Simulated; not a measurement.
# RbCuF3 (Pm-3m): equation of state with a fit in Python

Where is the equilibrium volume of RbCuF3 (Pm-3m), and how stiff is it? A script is to give an equation of state with a fit; the system is RbCuF3 (Pm-3m).

Program: an electronic-structure code, driven from Python. Level of theory: DFT PBEsol, plane waves, PAW. These are calculated values, not measurements.

### Step 1. Starting point

The structure is cubic, space group Pm-3m (No. 221). The conventional cell has a = 4.070 Å, b = 4.070 Å, c = 4.070 Å, α = 90.00°, β = 90.00°, γ = 90.00°. Rb (site symmetry m-3m) is surrounded by 12 F at 2.88 Å. Cu (site symmetry m-3m) is surrounded by 6 F at 2.03 Å. F (site symmetry 4/mmm) is surrounded by 2 Cu at 2.03 Å and 4 Rb at 2.88 Å.

No structure file is read: the coordinates are typed or built in the script.

### Step 2. The code

Input file eos.py:

```python
"""Energy against volume for RbCuF3, with a fit."""

import warnings

import dft as az
from ase.eos import EquationOfState
from ase.units import GPa
import numpy as np

vectors0 = np.array([
    [4.069995, 0.0, 0.0],
    [0.0, 4.069995, 0.0],
    [0.0, 0.0, 4.069995],
])
sites = [
    ("Rb", (0.5, 0.5, 0.5)),
    ("Cu", (0.0, 0.0, 0.0)),
    ("F", (0.5, 0.0, 0.0)),
    ("F", (0.0, 0.0, 0.5)),
    ("F", (0.0, 0.5, 0.0)),
]


def build(cell):
    crystal = az.Crystal(lattice=az.Lattice.of(cell))
    for symbol, position in sites:
        crystal = crystal.atom(symbol, position)
    return crystal


def main() -> None:
    warnings.simplefilter("ignore", az.DeckWarning)

    # uniform scaling of the cell
    volumes, energies = [], []
    for scale in np.linspace(0.9, 1.1, 9):
        cell = vectors0 * scale ** (1 / 3)
        model = (
            build(cell).calculation()
            .functional(az.Functional.PBESOL)
            .occupations(az.OccupationsMethod.FERMI_DIRAC, width=0.1)
            .basis(500)
            .kpoints(6, 6, 6)
        )
        rep = model.run(threads=1, pin="off").report
        volumes.append(abs(np.linalg.det(cell)) / len(sites))
        energies.append(rep["free_energy_ev"] / len(sites))
        print(f"V = {volumes[-1]:8.4f} A^3/atom  F = {energies[-1]:.5f} eV/atom")

    eos = EquationOfState(volumes, energies, eos="birchmurnaghan")
    v0, e0, bulk = eos.fit()
    print(f"V0 = {v0:.4f} A^3/atom, E0 = {e0:.5f} eV/atom, B = {bulk / GPa:.1f} GPa")
    eos.plot("eos.png")


if __name__ == "__main__":
    main()
```

### Step 3. The calls as engine input

The package turns the script's settings into the engine's input (first run):

```yaml
crystal:
  lattice:
    - [3.9295369678979895, 0.0, 0.0]
    - [0.0, 3.9295369678979895, 0.0]
    - [0.0, 0.0, 3.9295369678979895]
  atoms:
    - { symbol: Rb, position: [0.5, 0.5, 0.5] }
    - { symbol: Cu, position: [0.0, 0.0, 0.0] }
    - { symbol: F, position: [0.5, 0.0, 0.0] }
    - { symbol: F, position: [0.0, 0.0, 0.5] }
    - { symbol: F, position: [0.0, 0.5, 0.0] }
basis:
  ecutwfc: 500.0
kpoints:
  mp_grid:
    grid: [6, 6, 6]
hamiltonian:
  xc: pbesol
scf:
  occupations:
    method: fermi_dirac
    width: 0.1
```

### Step 4. Running it

Started as:

```console
$ python eos.py
```

Log:

```text
V =  12.1354 A^3/atom  F = -2441.77912 eV/atom
V =  12.4725 A^3/atom  F = -2441.79677 eV/atom
V =  12.8096 A^3/atom  F = -2441.80791 eV/atom
V =  13.1467 A^3/atom  F = -2441.81344 eV/atom
V =  13.4838 A^3/atom  F = -2441.81414 eV/atom
V =  13.8209 A^3/atom  F = -2441.81069 eV/atom
V =  14.1580 A^3/atom  F = -2441.80372 eV/atom
V =  14.4951 A^3/atom  F = -2441.79363 eV/atom
V =  14.8322 A^3/atom  F = -2441.78091 eV/atom
V0 = 13.3674 A^3/atom, E0 = -2441.81440 eV/atom, B = 82.2 GPa
```

Run time: 26 s. Hardware: 1 thread of Arm Neoverse V2, shared host; peak memory 0.44 GiB.

### Step 5. What changed from run to run

The engine's inputs for some of the other runs:

Run 3, against run 1:

```diff
@@ -3,3 +3,3 @@
-    - [3.9295369678979895, 0.0, 0.0]
-    - [0.0, 3.9295369678979895, 0.0]
-    - [0.0, 0.0, 3.9295369678979895]
+    - [4.000998704802781, 0.0, 0.0]
+    - [0.0, 4.000998704802781, 0.0]
+    - [0.0, 0.0, 4.000998704802781]
```

Run 7, against run 1:

```diff
@@ -3,3 +3,3 @@
-    - [3.9295369678979895, 0.0, 0.0]
-    - [0.0, 3.9295369678979895, 0.0]
-    - [0.0, 0.0, 3.9295369678979895]
+    - [4.136728090254669, 0.0, 0.0]
+    - [0.0, 4.136728090254669, 0.0]
+    - [0.0, 0.0, 4.136728090254669]
```

Run 8, against run 1:

```diff
@@ -3,3 +3,3 @@
-    - [3.9295369678979895, 0.0, 0.0]
-    - [0.0, 3.9295369678979895, 0.0]
-    - [0.0, 0.0, 3.9295369678979895]
+    - [4.169302093545635, 0.0, 0.0]
+    - [0.0, 4.169302093545635, 0.0]
+    - [0.0, 0.0, 4.169302093545635]
```

Lines on the test bed's own set-up are left out of the output.

### Step 6. Run by run

The 9 runs, in the order started:

```csv
run,volume (Å³/atom),energy from run 5 (meV/atom),SCF cycles,CPU time (s)
1,12.135,35.02,8,2.4
2,12.472,17.37,8,2.3
3,12.810,6.24,8,2.3
4,13.147,0.70,8,2.6
5,13.484,0.00,8,2.7
6,13.821,3.45,8,2.7
7,14.158,10.43,8,2.9
8,14.495,20.51,8,2.9
9,14.832,33.23,8,2.6
```

Energies are free energies F = E - TS of the smeared occupations. 

### Step 7. Results

```
                      quantity           value
                 runs compared               9
               range of energy  35.02 meV/atom
lowest point, volume (Å³/atom)          13.484
      equilibrium volume (fit)   13.37 Å³/atom
            bulk modulus (fit)          82 GPa
```

In words: A third-order Birch-Murnaghan fit through the 9 points has its minimum at 13.37 Å³ an atom, 0.9 % below the typed cell, with a bulk modulus of 82 GPa and dB/dP = 5.0. From that minimum the energy rises by 35.3 meV an atom on the compressed side and 33.5 meV on the expanded side. Reading the output:
- The cell holds an odd number of electrons and is run without spin, so a magnetic state may lie lower.
- For a metal this k-point mesh is coarse: on a finer one energies can move by several to tens of meV an atom and pressures by half a GPa or more, differences at one mesh by less.
- Without a Hubbard U or exact exchange, semilocal functionals often make such 3d compounds metallic or too weakly gapped.
- This cell is a computed structure, which may not be the phase found in nature.
